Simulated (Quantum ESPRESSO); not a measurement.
# RbPdO3 (P1) in Quantum ESPRESSO: reference runs

How does RbPdO3 come out in PBE? The cell is run as given.

Program: Quantum ESPRESSO 7.5. These are calculated values, not measurements. Logs are shortened: lines on timing, memory, paths and dates and some standing lists are left out, and cuts for length are marked.

**1. The structure**

The typed cell holds 5 atoms: a = 4.128 Å, b = 4.128 Å, c = 4.128 Å, α = 90.00°, β = 90.00°, γ = 90.00°.

The cell comes from a database or a generator and needn't be the stable form of this composition.

**2. Single point, PBE**

Contents of pw.in:

```
&CONTROL
  calculation = 'scf'
  prefix = 'pwscf'
  outdir = './tmp'
  pseudo_dir = './pseudo'
  tprnfor = .true.
  tstress = .true.
  disk_io = 'low'
/
&SYSTEM
  ibrav = 0
  nat = 5
  ntyp = 3
  ecutwfc = 60
  ecutrho = 440
  nbnd = 31
  occupations = 'smearing'
  smearing = 'fd'
  degauss = 0.00367493
/
&ELECTRONS
  conv_thr = 1d-09
  electron_maxstep = 120
  mixing_beta = 0.5
/
ATOMIC_SPECIES
Rb    85.4678 Rb_ONCV_PBE-1.0.oncvpsp.upf
Pd   106.4200 Pd_ONCV_PBE-1.0.oncvpsp.upf
O     15.9990 O.pbe-n-kjpaw_psl.0.1.UPF
CELL_PARAMETERS angstrom
   4.1283090000    0.0000000000    0.0000000000
   0.0000000000    4.1283090000    0.0000000000
   0.0000000000    0.0000000000    4.1283090000
ATOMIC_POSITIONS crystal
Rb     0.4937603800    0.4497975800    0.5286440900
Pd     0.0015599000    0.0125506000    0.9928389800
O      0.0015599000    0.0125506000    0.4928389800
O      0.0015599000    0.5125506000    0.9928389800
O      0.5015599000    0.0125506000    0.9928389800
K_POINTS automatic
7 7 7 0 0 0
```

Contents of pp_density.in:

```
&INPUTPP
  prefix = 'pwscf'
  outdir = './tmp'
  filplot = 'density.dat'
  plot_num = 0
/
&PLOT
  nfile = 1
  filepp(1) = 'density.dat'
  iflag = 3
  output_format = 6
  fileout = 'density.cube'
/
```

Contents of pp_potential.in:

```
&INPUTPP
  prefix = 'pwscf'
  outdir = './tmp'
  filplot = 'potential.dat'
  plot_num = 11
/
&PLOT
  nfile = 1
  filepp(1) = 'potential.dat'
  iflag = 3
  output_format = 6
  fileout = 'potential.cube'
/
```

Potentials or basis: SSSP 1.3 efficiency PBE.

The run is started by

```console
OMP_NUM_THREADS=1 pw.x -in pw.in > pw.out
OMP_NUM_THREADS=1 pp.x -in pp_density.in > pp_density.out
OMP_NUM_THREADS=1 pp.x -in pp_potential.in > pp_potential.out
```

pw.out:

```text
This program is part of the open-source Quantum ESPRESSO suite
     for quantum simulation of materials; please cite
         "P. Giannozzi et al., J. Phys.:Condens. Matter 21 395502 (2009);
         "P. Giannozzi et al., J. Phys.:Condens. Matter 29 465901 (2017);
         "P. Giannozzi et al., J. Chem. Phys. 152 154105 (2020);
     in publications or presentations arising from this work. More details at

     file O.pbe-n-kjpaw_psl.0.1.UPF: wavefunction(s)  2P renormalized

     G-vector sticks info
     --------------------
     sticks:   dense  smooth     PW     G-vecs:    dense   smooth      PW
     Sum        2129    1161    341                74125    29711    4697

     Using Slab Decomposition

     bravais-lattice index     =            0
     lattice parameter (alat)  =       7.8014  a.u.
     unit-cell volume          =     474.8027 (a.u.)^3
     number of atoms/cell      =            5
     number of atomic types    =            3
     number of electrons       =        45.00
     number of Kohn-Sham states=           31
     kinetic-energy cutoff     =      60.0000  Ry
     charge density cutoff     =     440.0000  Ry
     scf convergence threshold =      1.0E-09
     mixing beta               =       0.5000
     number of iterations used =            8  plain     mixing
     Exchange-correlation= SLA  PW   PBX  PBC
                           (   1   4   3   4   0   0   0)

     celldm(1)=   7.801373  celldm(2)=   0.000000  celldm(3)=   0.000000
     celldm(4)=   0.000000  celldm(5)=   0.000000  celldm(6)=   0.000000

     crystal axes: (cart. coord. in units of alat)
               a(1) = (   1.000000   0.000000   0.000000 )
               a(2) = (   0.000000   1.000000   0.000000 )
               a(3) = (   0.000000   0.000000   1.000000 )

     reciprocal axes: (cart. coord. in units 2 pi/alat)
               b(1) = (  1.000000  0.000000  0.000000 )
               b(2) = (  0.000000  1.000000  0.000000 )
               b(3) = (  0.000000  0.000000  1.000000 )

     PseudoPot. # 1 for Rb read from file:
     Rb_ONCV_PBE-1.0.oncvpsp.upf
     Pseudo is Norm-conserving, Zval =  9.0
     Generated using ONCVPSP code by D. R. Hamann
     Using radial grid of 2308 points,  6 beta functions with:
                l(1) =   0
                l(2) =   0
                l(3) =   1
                l(4) =   1
                l(5) =   2
                l(6) =   2

     PseudoPot. # 2 for Pd read from file:
     Pd_ONCV_PBE-1.0.oncvpsp.upf
     Pseudo is Norm-conserving, Zval = 18.0
     Generated using ONCVPSP code by D. R. Hamann
     Using radial grid of 1410 points,  6 beta functions with:
                l(1) =   0
                l(2) =   0
                l(3) =   1
                l(4) =   1
                l(5) =   2
                l(6) =   2

     PseudoPot. # 3 for O  read from file:
     O.pbe-n-kjpaw_psl.0.1.UPF
     Pseudo is Projector augmented-wave + core cor, Zval =  6.0
     Generated using "atomic" code by A. Dal Corso  v.5.0.99 svn rev. 10869
     Shape of augmentation charge: BESSEL
     Using radial grid of 1095 points,  4 beta functions with:
                l(1) =   0
                l(2) =   0
                l(3) =   1
                l(4) =   1
     Q(r) pseudized with 0 coefficients

     atomic species   valence    mass     pseudopotential
     Rb                9.00    85.46780     Rb( 1.00)
     Pd               18.00   106.42000     Pd( 1.00)
     O                 6.00    15.99900     O ( 1.00)

     No symmetry found

   Cartesian axes

     site n.     atom                  positions (alat units)
         1        Rb     tau(   1) = (   0.4937604   0.4497976   0.5286441  )
         2        Pd     tau(   2) = (   0.0015599   0.0125506   0.9928390  )
         3        O      tau(   3) = (   0.0015599   0.0125506   0.4928390  )
         4        O      tau(   4) = (   0.0015599   0.5125506   0.9928390  )
         5        O      tau(   5) = (   0.5015599   0.0125506   0.9928390  )

     number of k points=   172  Fermi-Dirac smearing, width (Ry)=  0.0037

     Number of k-points >= 100: set verbosity='high' to print them.

     Dense  grid:    74125 G-vectors     FFT dimensions: (  54,  54,  54)

     Smooth grid:    29711 G-vectors     FFT dimensions: (  40,  40,  40)

     Initial potential from superposition of free atoms

     starting charge      44.9749, renormalised to      45.0000
     Starting wfcs are   27 randomized atomic wfcs +    4 random wfcs

     Self-consistent Calculation

     iteration #  1     ecut=    60.00 Ry     beta= 0.50
     Davidson diagonalization with overlap
     ethr =  1.00E-02,  avg # of iterations =  5.6

     total energy              =    -425.84580260 Ry
     estimated scf accuracy    <       1.78019077 Ry

     iteration #  2     ecut=    60.00 Ry     beta= 0.50
     Davidson diagonalization with overlap
     ethr =  3.96E-03,  avg # of iterations =  2.0

     total energy              =    -426.39746647 Ry
     estimated scf accuracy    <       4.99190869 Ry

     iteration #  3     ecut=    60.00 Ry     beta= 0.50
     Davidson diagonalization with overlap
     ethr =  3.96E-03,  avg # of iterations =  2.0

     total energy              =    -426.78400927 Ry
     estimated scf accuracy    <       0.60844936 Ry

     iteration #  4     ecut=    60.00 Ry     beta= 0.50
     Davidson diagonalization with overlap
     ethr =  1.35E-03,  avg # of iterations =  1.0

     total energy              =    -426.77280737 Ry
     estimated scf accuracy    <       0.30386118 Ry

     iteration #  5     ecut=    60.00 Ry     beta= 0.50
     Davidson diagonalization with overlap
     ethr =  6.75E-04,  avg # of iterations =  1.5

     total energy              =    -426.80156349 Ry
     estimated scf accuracy    <       0.09769284 Ry

     iteration #  6     ecut=    60.00 Ry     beta= 0.50
     Davidson diagonalization with overlap
     ethr =  2.17E-04,  avg # of iterations =  1.9

     total energy              =    -426.79843573 Ry
     estimated scf accuracy    <       0.18450209 Ry

     iteration #  7     ecut=    60.00 Ry     beta= 0.50
     Davidson diagonalization with overlap
     ethr =  2.17E-04,  avg # of iterations =  1.0

     total energy              =    -426.80682277 Ry
     estimated scf accuracy    <       0.03825957 Ry

     iteration #  8     ecut=    60.00 Ry     beta= 0.50
     Davidson diagonalization with overlap
     ethr =  8.50E-05,  avg # of iterations =  1.9

     total energy              =    -426.80864581 Ry
     estimated scf accuracy    <       0.00232002 Ry

     iteration #  9     ecut=    60.00 Ry     beta= 0.50
     Davidson diagonalization with overlap
     ethr =  5.16E-06,  avg # of iterations =  6.0

     total energy              =    -426.80897328 Ry
     estimated scf accuracy    <       0.00007900 Ry

     iteration # 10     ecut=    60.00 Ry     beta= 0.50
     Davidson diagonalization with overlap
     ethr =  1.76E-07,  avg # of iterations =  1.7

     total energy              =    -426.80897631 Ry
     estimated scf accuracy    <       0.00001046 Ry

     iteration # 11     ecut=    60.00 Ry     beta= 0.50
     Davidson diagonalization with overlap
     ethr =  2.32E-08,  avg # of iterations =  1.4

     total energy              =    -426.80897798 Ry
     estimated scf accuracy    <       0.00000100 Ry

     iteration # 12     ecut=    60.00 Ry     beta= 0.50
     Davidson diagonalization with overlap
     ethr =  2.22E-09,  avg # of iterations =  1.0

     total energy              =    -426.80897808 Ry
     estimated scf accuracy    <       0.00000001 Ry

     iteration # 13     ecut=    60.00 Ry     beta= 0.50
     Davidson diagonalization with overlap
     ethr =  3.16E-11,  avg # of iterations =  2.4

     End of self-consistent calculation

     Number of k-points >= 100: set verbosity='high' to print the bands.

     the Fermi energy is     7.4949 ev

!    total energy              =    -426.80897809 Ry
     estimated scf accuracy    <          7.5E-10 Ry
     smearing contrib. (-TS)   =      -0.00576741 Ry
     internal energy E=F+TS    =    -426.80321068 Ry

     The total energy is F=E-TS. E is the sum of the following terms:
     one-electron contribution =    -194.35069517 Ry
     hartree contribution      =     117.47353740 Ry
     xc contribution           =     -54.08174244 Ry
     ewald contribution        =    -267.25075241 Ry
     one-center paw contrib.   =     -28.59355805 Ry

     convergence has been achieved in  13 iterations

     Forces acting on atoms (cartesian axes, Ry/au):

     atom    1 type  1   force =     0.00532490    0.03841477   -0.02378523
     atom    2 type  2   force =    -0.00207470   -0.01499218    0.00917447
     atom    3 type  3   force =    -0.00174567   -0.00941089    0.00142102
     atom    4 type  3   force =    -0.00121469   -0.00256281    0.00479208
     atom    5 type  3   force =    -0.00028984   -0.01144889    0.00839766

     Total force =     0.052051     Total SCF correction =     0.000009

     Computing stress (Cartesian axis) and pressure

          total   stress  (Ry/bohr**3)                   (kbar)     P=      -21.19
  -0.00013549   0.00001505  -0.00000798          -19.93        2.21       -1.17
   0.00001505  -0.00015747  -0.00007145            2.21      -23.16      -10.51
  -0.00000798  -0.00007145  -0.00013923           -1.17      -10.51      -20.48

=------------------------------------------------------------------------------=
   JOB DONE.
=------------------------------------------------------------------------------=
```

Wall time 4.2 min (1 thread of Intel Xeon Platinum 8488C (Sapphire Rapids), shared host); peak memory 0.46 GiB.

Results:

```yaml
Free_energy: -5807.0320 eV
Pressure: -2.1 GPa
Largest_force: 1.170 eV/Å
Band_gap_on_the_k_mesh: none (metal or under the smearing width)
```

Forces on the atoms (eV/Å):
```
Rb   0.137  0.988 -0.612
Pd  -0.053 -0.385  0.236
O   -0.045 -0.242  0.037
O   -0.031 -0.066  0.123
O   -0.007 -0.294  0.216
```

Levels at points of the mesh, in eV from the Fermi level:
| k point | band 20 | band 21 | band 22 | band 23 | band 24 | band 25 |
| --- | --- | --- | --- | --- | --- | --- |
| (0.00, 0.00, 0.00) | -1.00 | -0.97 | -0.94 | -0.60 | -0.56 | -0.55 |

Caveat: an odd number of electrons without spin polarisation forces a metal; a magnetic or distorted state may lie lower.
